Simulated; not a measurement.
**Ni3P (Nickelphosphide): from the listed structure to its properties**

The task, for Ni3P (Nickelphosphide): find the equilibrium cell and see whether it has a gap, which orbitals make up the states near it and how charge is shared.

Program: an electronic-structure code. Level of theory: DFT PBEsol, scalar-relativistic, plane waves, PAW. These are calculated values, not measurements.

## 1. Starting point

Symmetry: I-4, No. 82, tetragonal system. The conventional cell has a = 8.950 Å, b = 8.950 Å, c = 4.385 Å, α = 90.00°, β = 90.00°, γ = 90.00°. Ni (site symmetry 1) has 2 P at 2.21 to 2.25 Å and 12 Ni at 2.46 to 2.93 Å in its first shell of neighbours. Ni (site symmetry 1) is surrounded by 4 P at 2.27 to 2.34 Å and 7 Ni at 2.48 to 2.64 Å. Around Ni (site symmetry 1) lie 3 P at 2.23 to 2.36 Å and 10 Ni at 2.51 to 2.82 Å. Around P (site symmetry 1) lie 9 Ni at 2.21 to 2.36 Å.

Structure file:

```
Ni P
1.0
    -4.47495    4.47495    2.19250
     4.47495   -4.47495    2.19250
     4.47495    4.47495   -2.19250
Ni P
12 4
Cartesian
  0.7008 1.0131 1.0875
  1.0131 -0.7008 3.2975
  3.7742 3.4618 -1.1050
  3.4618 5.1757 1.1050
  3.2676 0.2774 -0.1228
  0.2774 5.6823 0.1228
  1.2073 4.1975 2.0697
  4.1975 -1.2073 2.3153
  1.5009 1.9699 3.2888
  1.9699 -1.5009 1.0962
  2.9741 2.5051 1.0963
  2.5051 5.9758 -1.0962
  2.5677 0.4099 2.1048
  4.8849 1.9072 0.0877
  1.9072 4.0650 -0.0877
  -0.4099 2.5677 2.2802
```

The structure comes from the Crystallography Open Database.

## 2. Probe: one point at the start

Contents of input.yaml:

```yaml
crystal:
  lattice:
    - [-4.47495, 4.47495, 2.1925]
    - [4.47495, -4.47495, 2.1925]
    - [4.47495, 4.47495, -2.1925]
  atoms:
    - { symbol: Ni, position: [0.3612, 0.3263, 0.1915] }
    - { symbol: Ni, position: [0.6737, 0.8652, 0.0349] }
    - { symbol: Ni, position: [0.1348, 0.1697, 0.8085] }
    - { symbol: Ni, position: [0.8303, 0.6388, 0.9651] }
    - { symbol: Ni, position: [0.003, 0.3371, 0.3961] }
    - { symbol: Ni, position: [0.6629, 0.059, 0.6659] }
    - { symbol: Ni, position: [0.941, 0.6069, 0.6039] }
    - { symbol: Ni, position: [0.3931, 0.997, 0.3341] }
    - { symbol: Ni, position: [0.9701, 0.9177, 0.3878] }
    - { symbol: Ni, position: [0.0823, 0.4701, 0.0524] }
    - { symbol: Ni, position: [0.5299, 0.5823, 0.6122] }
    - { symbol: Ni, position: [0.4177, 0.0299, 0.9476] }
    - { symbol: P, position: [0.5258, 0.7669, 0.3327] }
    - { symbol: P, position: [0.2331, 0.5658, 0.7589] }
    - { symbol: P, position: [0.4342, 0.1931, 0.6673] }
    - { symbol: P, position: [0.8069, 0.4742, 0.2411] }
basis:
  ecutwfc: 420
kpoints:
  mp_grid: { grid: [4, 4, 4] }
hamiltonian:
  xc: pbesol
scf:
  occupations: { method: gaussian, width: 0.1 }
output:
  forces: true
  stress: true
  eigenvalues: true
```

The run is started by

```console
> dft run input.yaml --threads 8 --pin off --max-ram 22528MiB --backend cpu --events-out ev --progress --plain --runs-dir out
```

What it wrote, cut to the lines that bear on the results:

```text
[...]
SCF converged after 9 iterations
Free energy (F): -72627.872125 eV
[...]
E sigma→0 (E₀):  -72627.848374 eV
Entropy (-TS):   -0.047501 eV (-2.969 meV/atom)
Fermi energy:    17.350359 eV
[...]
--- Forces (eV/Å), atoms counted from 1 ---
  atom   1  Ni    -0.02635907    -0.13415279    -0.24274749
  atom   2  Ni    -0.13415279     0.02635907     0.24274749
  atom   3  Ni     0.02635907     0.13415279    -0.24274749
  atom   4  Ni     0.13415279    -0.02635907     0.24274749
  atom   5  Ni    -0.05176996     0.01857582     0.12880406
  atom   6  Ni     0.01857582     0.05176996    -0.12880406
  atom   7  Ni     0.05176996    -0.01857582     0.12880406
  atom   8  Ni    -0.01857582    -0.05176996    -0.12880406
[...]
--- Stress (GPa, compression-positive) ---
       -8.172701      -0.000000       0.000000
        0.000000      -8.172701       0.000000
        0.000000       0.000000      -7.716012
  P = ⅓ Tr σ = -8.0205 GPa (-80.205 kbar)
--- Band table (eV; the first three rows and the last of 14) ---
[...]
```

It took 26 s on 8 threads of AMD EPYC (Zen 3), shared host; peak memory 1.2 GiB.

Read-out: pressure -8.0 GPa, largest force 0.29 eV/Å, gap on this mesh none (metal). Stress or forces are large, so a loose relaxation on a coarse mesh comes first.

## 3. Rough relaxation on the coarse mesh

Changes to input.yaml since step 2:

```diff
@@ -25,3 +25,3 @@
 kpoints:
-  mp_grid: { grid: [4, 4, 4] }
+  mp_grid: { grid: [6, 6, 6] }
 hamiltonian:
@@ -34 +34,6 @@
   eigenvalues: true
+relax:
+  adjacent_minimum: "off"
+  f_tol: 0.05
+  max_steps: 80
+  cell: { stress_tol: 0.5 }
```

The run is started by

```console
> dft run input.yaml --threads 8 --pin off --max-ram 22528MiB --backend cpu --events-out ev --progress --plain --runs-dir out
```

What it wrote:

```text
Warning: RAYON_NUM_THREADS=8 ignored (pool sized by the plan → 8); use --threads N
Engine: dft, x86_64-unknown-linux-gnu
Pseudopotentials: kind: paw
Pseudopotential: Ni, paw, valence charge 18, recommended cutoff 420 eV (normal), Ni.paw
Pseudopotential: P, paw, valence charge 5, recommended cutoff 420 eV (normal), P.paw
Functional definition: PBEsol
  exchange = pbesol_x
  correlation = pbesol_c
Crystal: 16 atoms, lattice volume = 175.621 Å³
Basis set: ecut = 420 eV, 3411 PW (Γ), exchange–correlation on 90×90×90 points (8 copies of the dense FFT grid, shifted against one another)
Bands: 142, of which v1, the nominal top of the filled ones, is band 118 counted from 1 (117 counted from 0)
Symmetry: 4 space group operations
Space group: I-4 (ITA 82), of the structure as read, at distance tolerance 5.6e-5 Å
k-points: 36 of 216 (time reversal used)
Non-local potential: Ni, projectors of the file, l = 0: 3, l = 1: 2, l = 2: 3, l = 3: 1
Non-local potential: P, projectors of the file, l = 0: 2, l = 1: 2, l = 2: 2
PAW form: soft (Blöchl's): semilocal exchange-correlation on the pseudo side does not see the compensation charge
PAW frozen core: Ni, regenerated for the run's functional, and the local potential with it (the file was generated under x = pbe(κ = 0.804, μ = 0.2195149727645171), c = pbe(β = 0.06672455060314922))
PAW frozen core: P, regenerated for the run's functional, and the local potential with it (the file was generated under x = pbe(κ = 0.804, μ = 0.2195149727645171), c = pbe(β = 0.06672455060314922))
PAW one-centre angular grid: Ni, 590 points (default); XC on 64 Gauss nodes
PAW one-centre angular grid: P, 110 points (default); XC on 64 Gauss nodes
Initial density: superposition of atomic densities (neutral atoms: chi_scale 0, normalization atom), corrected by the library's trained network
Initial wavefunctions: pseudopotential atomic-orbital guess
Functional: x = pbesol(κ = 0.804, μ = 0.12345679012345678), c = pbesol(β = 0.046)
SCF iter   1: F=—  HF=-72627.951485 eV  |F-HF|=—  |Δ(HF+E_count)|=         —  Δρ=2.28e-2  dr2=4.94e-1  ethr=1.77e-3  ⟨swp⟩=5.0  Hψ=17959  notcnv=0  defer=52
preconditioner: auto → Kerker (q_TF=auto, 2.866 Å⁻¹)  [metal: Δε(μ)=0.008 eV  Ē_g=7.581 eV  σ=0.100 eV  W_gap=0.04  n_scr=58 (ndim 8)  ℏωp=33.2 eV  f_vac=0.000  D(μ)=10.28/eV (n_scr^D=118)]
SCF iter   2: F=—  HF=-72627.861420 eV  |F-HF|=—  |Δ(HF+E_count)|=   9.01e-2  Δρ=5.61e-3  dr2=4.02e-2  ethr=2.09e-4  ⟨swp⟩=2.9  Hψ=10035  notcnv=0  defer=561
SCF iter   3: F=—  HF=-72627.854637 eV  |F-HF|=—  |Δ(HF+E_count)|=   6.78e-3  Δρ=1.88e-3  dr2=7.75e-3  ethr=1.70e-5  ⟨swp⟩=1.3  Hψ=4930  notcnv=0  defer=561
SCF iter   4: F=—  HF=-72627.853029 eV  |F-HF|=—  |Δ(HF+E_count)|=   1.61e-3  Δρ=5.17e-4  dr2=7.95e-4  ethr=3.29e-6  ⟨swp⟩=2.0  Hψ=6251  notcnv=0  defer=561
SCF iter   5: F=—  HF=-72627.852976 eV  |F-HF|=—  |Δ(HF+E_count)|=   5.35e-5  Δρ=1.32e-4  dr2=6.20e-5  ethr=3.37e-7  ⟨swp⟩=2.0  Hψ=6121  notcnv=0  defer=561
SCF iter   6: F=—  HF=-72627.853000 eV  |F-HF|=—  |Δ(HF+E_count)|=   2.41e-5  Δρ=5.29e-5  dr2=8.01e-6  ethr=2.63e-8  ⟨swp⟩=2.1  Hψ=7950  notcnv=0  defer=561
SCF iter   7: F=—  HF=-72627.853001 eV  |F-HF|=—  |Δ(HF+E_count)|=   6.07e-7  Δρ=1.71e-5  dr2=5.81e-7  ethr=3.39e-9  ⟨swp⟩=2.2  Hψ=7307  notcnv=0  defer=561
SCF iter   8: F=—  HF=-72627.853001 eV  |F-HF|=—  |Δ(HF+E_count)|=   9.23e-8  Δρ=9.22e-6  dr2=2.20e-7  ethr=4.24e-11  ⟨swp⟩=9.5  Hψ=24257  notcnv=0
SCF iter   9: F=-72627.853000 eV  HF=-72627.853000 eV  |F-HF|=5.27e-9  |Δ(HF+E_count)|=   1.94e-8  Δρ=2.09e-6  dr2=6.57e-9  ethr=4.24e-11  ⟨swp⟩=3.3  Hψ=13921  notcnv=0
SCF 1 converged in 9 iterations: F = -72627.853000 eV  dr2 = 6.57e-9
relax step   1: F+E_penalty+E_count = -72627.85300049 eV  Δ(F+E_penalty+E_count) = +0.000e0 eV  max|allowed force component| = 2.385e-1 eV/Å  Δτ_max = 0.0000 Å  P = -8.004 GPa  Ω = 175.621 Å³  (9 SCF iters, dr2 threshold 1.00e-7 eV, accepted)
[... 14 lines left out ...]
relax step   2: F+E_penalty+E_count = -72628.02719998 eV  Δ(F+E_penalty+E_count) = -1.742e-1 eV  max|allowed force component| = 1.823e-1 eV/Å  Δτ_max = 0.0186 Å  P = -3.767 GPa  Ω = 171.729 Å³  energy of the carried Pulay correction = +1.415e-3 eV  (7 SCF iters, dr2 threshold 1.60e-6 eV, accepted)
[... 12 lines left out ...]
relax step   3: F+E_penalty+E_count = -72628.07991425 eV  Δ(F+E_penalty+E_count) = -5.271e-2 eV  max|allowed force component| = 6.743e-2 eV/Å  Δτ_max = 0.0196 Å  P = +0.553 GPa  Ω = 168.254 Å³  energy of the carried Pulay correction = +2.706e-3 eV  (7 SCF iters, dr2 threshold 1.60e-6 eV, accepted)
[... 10 lines left out ...]
relax step   4: F+E_penalty+E_count = -72628.08302500 eV  Δ(F+E_penalty+E_count) = -3.111e-3 eV  max|allowed force component| = 1.260e-2 eV/Å  Δτ_max = 0.0108 Å  P = +0.050 GPa  Ω = 168.638 Å³  energy of the carried Pulay correction = +2.562e-3 eV  (6 SCF iters, dr2 threshold 8.71e-7 eV, accepted)
[... 12 lines left out ...]
relax step   5: F+E_penalty+E_count = -72628.08037539 eV  Δ(F+E_penalty+E_count) = +2.650e-3 eV  max|allowed force component| = 1.265e-2 eV/Å  Δτ_max = 0.0000 Å  P = +0.060 GPa  Ω = 168.638 Å³  stress off target by 7.40e-2 GPa  SCF on the basis re-selected at this cell (its energy is not comparable with the rows above)  (6 SCF iters)
basis re-selected at this cell: Δ(F+E_penalty+E_count) = +2.650e-3 eV, ΔP = +0.011 GPa vs the last step (what re-selecting the basis moved, of the pressure what is left beyond the Pulay correction that the steps carried, after the strain that the cell walked since its last selection, with what the two solves' SCF thresholds leave and, on support functions, any second-order correction that the steps lacked; it is no measure of the basis error at this ecutwfc). This SCF's stress stands 7.40e-2 GPa from its target on what of the cell is left free (relax.cell.stress_tol is 5.00e-1 GPa) and its largest allowed force component is 1.27e-2 eV/Å (relax.f_tol is 5.00e-2 eV/Å): within both
SCF converged after 6 iterations
Free energy (F): -72628.080375 eV
Harris-Foulkes:  -72628.080375 eV  (|F-HF|=2.91e-10)
Internal energy: -72628.031890 eV  (E = F + TS)
E sigma→0 (E₀):  -72628.056133 eV
Entropy (-TS):   -0.048485 eV (-3.030 meV/atom)
Fermi energy:    18.280046 eV
--- Per-component energies (eV) ---
  E_band       = -3217.358401
  E_kinetic    = 3730.384341
  E_local      = -44631.848333  (includes V_loc(G=0)·N_el)
  E_nonlocal   = 7801.802981
  E_hartree    = 18914.827459
  E_xc         = -1276.385694
  E_vxc        = -1579.435662  (∫ρ·V_xc dr)
  E_paw        = -21386.012966  (= ΣΔE_a)
  E_vpaw       = -6367.922459  (= ΣTr[D̂ρ^β])
  E_aug_tail   = 0.005786  (compensation charges beyond the density's cutoff)
  E_ewald      = -35783.357314
  E_core_change = 2.551850  (= ΣΔE_core)
  E_smearing   = -0.048485  (= −TS)
  E_closure    = 0.000000  (closes the sum)
  Σ components = -72628.080375   (vs F -72628.080375, Δ=0.00e0)
--- Forces (eV/Å), atoms counted from 1 ---
  atom   1  Ni    -0.00587259     0.00109470    -0.00393623
  atom   2  Ni     0.00109470     0.00587259     0.00393623
  atom   3  Ni     0.00587259    -0.00109470    -0.00393623
  atom   4  Ni    -0.00109470    -0.00587259     0.00393623
  atom   5  Ni    -0.00606956    -0.00141473     0.00381034
  atom   6  Ni    -0.00141473     0.00606956    -0.00381034
  atom   7  Ni     0.00606956     0.00141473     0.00381034
  atom   8  Ni     0.00141473    -0.00606956    -0.00381034
  atom   9  Ni     0.00648395     0.00536579     0.00948642
  atom  10  Ni     0.00536579    -0.00648395    -0.00948642
  atom  11  Ni    -0.00648395    -0.00536579     0.00948642
  atom  12  Ni    -0.00536579     0.00648395    -0.00948642
  atom  13  P      0.01265422     0.00975404    -0.00595828
  atom  14  P      0.00975404    -0.01265422     0.00595828
  atom  15  P     -0.01265422    -0.00975404    -0.00595828
  atom  16  P     -0.00975404     0.01265422     0.00595828
  max |Σ_I F_I| component: 1.60e-16 eV/Å
--- Stress (GPa, compression-positive) ---
        0.073988      -0.000000      -0.000000
        0.000000       0.073988       0.000000
       -0.000000       0.000000       0.033135
  P = ⅓ Tr σ = 0.0604 GPa (0.604 kbar)
--- Band table (eV; the first three rows and the last of 36) ---
  k-point 0: bands = ["-84.9805", "-84.9730", "-84.9692", "-84.9692", "-84.7559", "-84.7559", "-84.7510", "-84.7510", "-84.5342", "-84.5286", "-84.5226", "-84.5226", "-45.6904", "-45.6541", "-45.6541", "-45.6336", "-45.5516", "-45.5473", "-45.5473", "-45.5189", "-45.5036", "-45.4930", "-45.4930", "-45.4816", "-45.4806", "-45.4780", "-45.4176", "-45.4176", "-45.3258", "-45.3258", "-45.3242", "-45.3242", "-45.2740", "-45.2740", "-45.2730", "-45.2590", "-45.1561", "-45.1348", "-45.1348", "-45.1270", "-45.0846", "-45.0774", "-45.0774", "-45.0711", "-44.9310", "-44.9138", "-44.8470", "-44.8470", "3.8917", "5.7565", "5.7565", "6.4253", "9.9991", "10.3413", "11.4513", "11.4513", "12.3164", "12.3164", "12.5352", "12.9543", "12.9936", "13.0150", "13.0150", "13.2170", "13.9046", "14.3090", "14.3489", "14.4830", "14.4830", "14.4846", "14.6757", "14.7364", "14.7364", "14.8996", "14.8996", "15.0388", "15.2315", "15.2462", "15.2512", "15.2512", "15.2613", "15.5133", "15.6439", "15.6482", "15.7961", "15.7961", "15.9014", "15.9014", "16.0015", "16.1348", "16.2166", "16.3864", "16.4004", "16.4004", "16.4821", "16.6108", "16.6842", "16.6842", "16.7019", "16.8739", "16.8739", "16.9163", "16.9279", "17.1118", "17.1635", "17.1635", "17.2663", "17.2828", "17.3779", "17.3779", "17.5155", "17.6931", "17.7347", "17.7347", "17.8102", "18.3116", "18.3562", "18.3562", "18.7782", "18.7782", "19.0857", "19.1700", "19.2235", "19.2235", "19.8394", "21.7193", "21.8465", "21.8465", "22.6139", "22.9651", "23.9459", "24.4101", "24.5252", "24.5252", "24.7494", "25.0680", "25.0680", "25.3962", "25.7112", "25.7112", "26.1261", "26.1261"]
[... 3 lines left out ...]
--- Relaxed structure (4 steps of the walk, 4 accepted, 1 SCFs on fresh bases) ---
  F+E_penalty+E_count = -72628.08037539 eV   max|allowed force component| = 1.265e-2 eV/Å   (the final SCF, on the basis selected at the relaxed cell)
  cell:  # Å, volume = 168.6382 Å³
    - [-4.416072411972308, 4.416072411972308, 2.161839666532908]
    - [4.416072411972308, -4.416072411972308, 2.161839666532908]
    - [4.416072411972308, 4.416072411972308, -2.161839666532908]
  atoms:
    - { symbol: Ni, position: [0.3532653539723304, 0.3182548774970626, 0.18917216646600116] }
    - { symbol: Ni, position: [0.6817451225029377, 0.8709172889689389, 0.035010476475267796] }
    - { symbol: Ni, position: [0.12908271103106145, 0.16409318750632912, 0.810827833533999] }
    - { symbol: Ni, position: [0.835906812493671, 0.6467346460276697, 0.9649895235247323] }
    - { symbol: Ni, position: [0.008421480072467534, 0.3413450643523695, 0.3979271746402906] }
    - { symbol: Ni, position: [0.6586549356476307, 0.05658211028792111, 0.6670764157200981] }
    - { symbol: Ni, position: [0.9434178897120791, 0.6104943054321771, 0.6020728253597094] }
    - { symbol: Ni, position: [0.3895056945678232, 0.9915785199275327, 0.332923584279902] }
    - { symbol: Ni, position: [0.9748637199801229, 0.9229615153131847, 0.3887727580714185] }
    - { symbol: Ni, position: [0.07703848468681515, 0.4658112427582336, 0.05190220466693812] }
    - { symbol: Ni, position: [0.5341887572417665, 0.5860909619087046, 0.6112272419285814] }
    - { symbol: Ni, position: [0.4139090380912955, 0.025136280019876944, 0.9480977953330619] }
    - { symbol: P, position: [0.5282024374354658, 0.7656429800556305, 0.3335308087517042] }
    - { symbol: P, position: [0.23435701994436955, 0.5678878286960737, 0.7625594573798352] }
    - { symbol: P, position: [0.43211217130392615, 0.19467162868376145, 0.6664691912482958] }
    - { symbol: P, position: [0.8053283713162387, 0.4717975625645344, 0.2374405426201647] }
```

Run time: 5.1 min. Hardware: 8 threads of AMD EPYC (Zen 3), shared host; peak memory 1.7 GiB.

Step by step:

```csv
step,energy from step 1 (eV/cell),largest force component (eV/Å),pressure (GPa),volume (Å³)
1,0.0000,0.2385,-8.00,175.62
2,-0.1742,0.1823,-3.77,171.73
3,-0.2269,0.0674,0.55,168.25
4,-0.2300,0.0126,0.05,168.64
5,-0.2274,0.0127,0.06,168.64
```

Step 1 is the start. Step 5 repeats the geometry before it on a plane-wave basis chosen anew for that cell, so its energy need not be comparable with the rows above.

Lengths and angles in the start's conventional setting:

|  | before | after | change |
| --- | --- | --- | --- |
| a (Å) | 8.950 | 8.832 | -1.3 % |
| b (Å) | 8.950 | 8.832 | -1.3 % |
| c (Å) | 4.385 | 4.324 | -1.4 % |
| volume (Å³/atom) | 10.98 | 10.54 | -4.0 % |
| shortest distance (Å) | 2.210 | 2.185 | -1.1 % |
| space group (0.01 Å) | I-4 | I-4 | same |

The run keeps the 4 symmetry operations of the start, so it could not have lowered the symmetry.

(Part 1 of 3 ends here.)
